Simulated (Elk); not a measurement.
## BIr: equation of state with LDA

The system is BIr.

```
Ir B
1.0
     3.04211    0.00000    0.00000
    -1.52105    2.63454    0.00000
     0.00000    0.00000    2.70297
Ir B
1 1
Direct
  0.66667 0.33333 0.00000
  0.00000 0.00000 0.50000
```

The cell comes from a database or a generator and needn't be the stable form of this composition.

```
Program             : Elk 11.2.3 (patched build)
Task                : equation of state
Functional          : LDA
Potentials or basis : APW+lo converged
rgkmax              : 10
k mesh              : 10 × 10 × 10
Occupations         : fermi-dirac, width 0.05 eV
Spin                : no spin polarisation
```

```
Equilibrium volume                        : 10.48 Å³/atom
Bulk modulus at fixed shape and positions : 348 GPa
Pressure derivative of the bulk modulus   : 4.5
```

Energy against volume, from the lowest point:
```
volume (Å³/atom)  energy (meV/atom)
          10.182               9.20
          10.398               0.00
          10.615               0.99
          10.832              11.07
          11.048              29.28
          11.265              54.75
          11.481              86.68
```

All runs of the series together: 79 min on 2 threads of Arm Neoverse N1, with other jobs on the host.

Caveat: the cell was scaled at fixed shape and fractional positions, which overstates the stiffness of a crystal with free parameters, most of all of layers and chains. The run has no spin-orbit coupling, so splittings on Ir are missing.
